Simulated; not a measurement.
# GeH− (triplet): inputs that go wrong

2 inputs are run for GeH− (triplet) as typed; the log has to tell whether the result can be used and what must change.

Program: an electronic-structure code, Gaussian basis. Level of theory: the settings change from run to run. These are calculated values, not measurements.

12 further runs of the same task are left out: 3 that didn't finish, 9 set aside as unsound or not needed.

## 1. The geometry

The geometry is a PBE0/def2-TZVPD stationary point (not a proven minimum) of the parent state, kept for this charge and spin. No spin-orbit coupling is included. The filled d shell of Ge may be among the frozen orbitals whatever the setting's name suggests; the logs give the count.

2 atoms, charge -1, spin multiplicity 3.

Atoms are counted from 1 here; the program's logs count them from 0.

Bond lengths: Ge1–H2 1.633 Å.

Coordinates:

```
atom   x (Å)   y (Å)   z (Å)
 Ge1  0.0000  0.0000  0.0000
  H2  0.0000  0.0000  1.6332
```

## 2. Attempt 1

in.yaml

```yaml
crystal:
  periodic: [false, false, false]
  atoms:
    - {symbol: Ge, position_ang: [0.000000, 0.000000, 0.000000]}
    - {symbol: H, position_ang: [0.000000, 0.000000, 1.633171]}
basis:
  gaussian: {orbitals: aug-cc-pVDZ}
total_charge: -1
magnetization: {spin_polarized: false, initial_magnetization: 2}
correlation: {method: fic_mrcisd_q, electrons: valence, active_space: {window: {electrons: 4, orbitals: 4}, states: [{multiplicity: 3, irrep: T2g, weights: [1]}]}}
scf: {lower_state_search: off}
```

Run with:

```
$ dft run in.yaml --threads 1 --pin off --events-out ev --progress --plain --max-ram 2176MiB
```

Output:

```text
Functional definition: HF
  name "HF"
  cite "Fock, Z. Phys. 61, 126 (1930) doi:10.1007/BF01340294"
  parent pbe
  exchange = exact_x
  correlation = 0
these checks for a lower state are left out or cut short: stability, starts, cluster_reference, orbital_swaps, neighbouring_geometries, increment
779 factors; integrals over basis functions are off by at most 1.9e-7 eV
mean field evaluation 1: about -56486.1786 eV, gradient 1.2e1 eV
mean field evaluation 2: about -56486.1790 eV, gradient 1.2e1 eV
mean field evaluation 4: about -56487.7636 eV, gradient 1.6e0 eV
mean field evaluation 8: about -56487.7912 eV, gradient 2.3e-4 eV
mean field -56487.79123141 eV, -2075.8880389543 hartree, gradient 5.5e-7 eV, S^2 2.000000; 0 other end points of the search recorded, 0 dependent functions left out
reference -56487.79123141 eV, -2075.8880389543 hartree; 18, 16 occupied and 27, 29 virtual orbitals, 779 factors
Error: the irrep T2g is not accepted for these orbitals, which take A1, B1, B2, A2, or 1 to 4
```

Run time: 0.51 s. Hardware: 1 thread of Intel Xeon 6975P-C, shared host.

What is wrong: The run stopped with an error. The symmetry label isn't in the molecule's group. To mend it, name an irrep that the log lists.

## 3. Attempt 2

in.yaml

```yaml
crystal:
  periodic: [false, false, false]
  atoms:
    - {symbol: Ge, position_ang: [0.000000, 0.000000, 0.000000]}
    - {symbol: H, position_ang: [0.000000, 0.000000, 1.633171]}
basis:
  gaussian: {orbitals: aug-cc-pVDZ}
total_charge: -1
magnetization: {spin_polarized: false, initial_magnetization: 2}
hamiltonian: {xc: pbe}
correlation: {active_space: {window: {electrons: 4, orbitals: 4}}}
```

Same command.

Output:

```text
Error: invalid value for `correlation.active_space`: it starts from restricted Hartree–Fock orbitals; set hamiltonian.xc: hf without magnetization.spin_polarized
```

Wall time 0.03 s (1 thread of Intel Xeon 6975P-C, shared host).

Diagnosis: The run was refused. An active space is asked on a functional's orbitals. Cure: start from Hartree-Fock.

## 4. Summary

```
attempt                      level                ended                                                cause    time
      1  MRCISD+Q(4,4)/aug-cc-pVDZ  stopped by an error     the symmetry label isn't in the molecule's group  0.51 s
      2    CASSCF(4,4)/aug-cc-pVDZ              refused  an active space is asked on a functional's orbitals  0.03 s
```

1 stopped by an error, 1 refused.
